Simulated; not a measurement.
**Cis-PtH2(AsH3)2 (As₂PtH₈): trial inputs and their diagnosis**

2 inputs were typed for cis-PtH2(AsH3)2 (As₂PtH₈). Each is run as it stands; the log then has to tell whether the result can be used.

Program: an electronic-structure code, Gaussian basis. Level of theory: the settings change from run to run. These are calculated values, not measurements.

## Step 1: The geometry

An earlier PBE0-D4/def2-SVP relaxation fixed the geometry. Pt takes a core potential in def2 sets; no spin-orbit term is included.

11 atoms, charge 0, spin multiplicity 1.

Atoms are counted from 1 here; the program's logs count them from 0.

Bond lengths: Pt1–H2 1.586 Å, Pt1–H3 1.586 Å, Pt1–As4 2.437 Å, Pt1–As8 2.437 Å, As4–H5 1.520 Å, As4–H6 1.513 Å, As4–H7 1.513 Å, As8–H9 1.513 Å, As8–H10 1.513 Å, As8–H11 1.520 Å. Angles: H2–Pt1–H3 79.8°, H2–Pt1–As4 168.7°, H2–Pt1–As8 88.9°, H3–Pt1–As4 88.9°, H3–Pt1–As8 168.7°, As4–Pt1–As8 102.4°, Pt1–As4–H5 125.1°, Pt1–As4–H6 117.8°, Pt1–As4–H7 118.3°, H5–As4–H6 96.5°, H5–As4–H7 96.5°, H6–As4–H7 96.9°, Pt1–As8–H9 118.2°, Pt1–As8–H10 117.9°, Pt1–As8–H11 125.1°, H9–As8–H10 96.9°, H9–As8–H11 96.5°, H10–As8–H11 96.5°.

## Step 2: Input 1

in.yaml reads:

```yaml
crystal:
  periodic: [false, false, false]
  atoms:
    - {symbol: Pt, position_ang: [0.714025, 0.837254, -0.015820]}
    - {symbol: H, position_ang: [2.403816, 0.833841, 0.037438]}
    - {symbol: H, position_ang: [0.968864, 2.392389, 0.091773]}
    - {symbol: As, position_ang: [-1.730803, 1.104844, 0.112500]}
    - {symbol: H, position_ang: [-2.645763, 0.025904, 0.029297]}
    - {symbol: H, position_ang: [-2.167957, 1.785022, -1.060562]}
    - {symbol: H, position_ang: [-2.329371, 1.750411, 1.068938]}
    - {symbol: As, position_ang: [1.105440, -1.652890, -0.012265]}
    - {symbol: H, position_ang: [1.671712, -2.380043, 0.975322]}
    - {symbol: H, position_ang: [1.851648, -2.231616, -1.172776]}
    - {symbol: H, position_ang: [-0.077164, -2.625593, -0.093469]}
basis:
  gaussian: {orbitals: cc-pVTZ-PP, point_charges: [{charge: 1.00, position_ang: [6.994, 0.095, 0.366]}]}
magnetization: {spin_polarized: true, initial_magnetization: 0}
hamiltonian: {xc: {name: wPBEh}}
scf: {omitted_lower_state_checks: [starts]}
output: {forces: true}
```

On the command line:

```console
dft run in.yaml --threads 4 --pin off --events-out ev --progress --plain --max-ram 3916MiB
```

What it wrote:

```text
Functional definition: wPBEh
  name "wPBEh"
  cite "Heyd, Scuseria & Ernzerhof, J. Chem. Phys. 118, 8207 (2003) doi:10.1063/1.1564060"
  cite "Krukau, Vydrov, Izmaylov & Scuseria, J. Chem. Phys. 125, 224106 (2006) doi:10.1063/1.2404663"
  cite "Heyd & Scuseria, J. Chem. Phys. 120, 7274 (2004) doi:10.1063/1.1668634"
  cite "Ernzerhof & Perdew, J. Chem. Phys. 109, 3313 (1998) doi:10.1063/1.476928"
  cite "Perdew, Burke & Ernzerhof, Phys. Rev. Lett. 77, 3865 (1996) doi:10.1103/PhysRevLett.77.3865"
  parent pbe
  parameter a = 0.25
  parameter omega = 0.11/bohr
  exchange = wpbe_x - a*pbe_x_sr(omega) + a*exact_x_sr(omega)
  correlation = pbe_c
these checks for a lower state are left out or cut short: starts
Error: <dir> the basis set cc-pVTZ-PP has no functions for H
```

It took 0.1 s on 4 threads of Arm Neoverse V1, shared host.

**Diagnosis.** Refused before any calculation. The basis set is misnamed or doesn't suit the job. Its coordinates are also moved off the relaxed structure (shortest distance 1.30 Å, against 1.51 Å), and have to be restored too. Fix: name an orbital basis set that the library holds for every element here, and remove the point charge.

## Step 3: Input 2

in.yaml reads:

```yaml
crystal:
  periodic: [true, true, true]
  atoms:
    - {symbol: Pt, position_ang: [0.810444, 0.780126, 0.048985]}
    - {symbol: H, position_ang: [2.392538, 0.891128, 0.080238]}
    - {symbol: H, position_ang: [0.980920, 2.356318, 0.102669]}
    - {symbol: As, position_ang: [-1.606235, 1.090141, 0.008238]}
    - {symbol: H, position_ang: [-2.630194, -0.032256, -0.030716]}
    - {symbol: H, position_ang: [-2.195368, 1.897854, -1.127272]}
    - {symbol: H, position_ang: [-2.247602, 1.867542, 1.136442]}
    - {symbol: As, position_ang: [1.029447, -1.645459, -0.032804]}
    - {symbol: H, position_ang: [1.811974, -2.330192, 1.065930]}
    - {symbol: H, position_ang: [1.784749, -2.248210, -1.196930]}
    - {symbol: H, position_ang: [-0.130670, -2.627000, -0.054769]}
basis:
  gaussian: {orbitals: def2-TZVP}
hamiltonian: {xc: {name: CAM-B3LYP}}
```

The command is unchanged.

What it wrote:

```text
Error: YAML parse error: error: line 2 column 3: crystal: missing field `lattice` (a structure is typed as `lattice` and `atoms`, a molecule's as `atoms` in Å alone, or read from a run's directory, `checkpoint`)
 --> <input>:2:3
  |
1 | crystal:
2 |   periodic: [true, true, true]
  |   ^ crystal: missing field `lattice` (a structure is typed as `lattice` and `atoms`, a molecule's as `atoms` in Å alone, or read from a run's directory, `checkpoint`)
3 |   atoms:
4 |     - {symbol: Pt, position_ang: [0.810444, 0.780126, 0.048985]}
  |
```

Wall time 0.05 s (4 threads of Arm Neoverse V1, shared host).

**Diagnosis.** The program refused the input. The molecule is marked periodic without a cell. To mend it, set periodic to false, or give a lattice.

## Step 4: How the tries ended

```
input                level    ended                                              cause    time
    1     wPBEh/cc-pVTZ-PP  refused  the basis set is misnamed or doesn't suit the job   0.1 s
    2  CAM-B3LYP/def2-TZVP  refused     the molecule is marked periodic without a cell  0.05 s
```

**Reading.** 2 refused. A refusal costs next to no computing time.
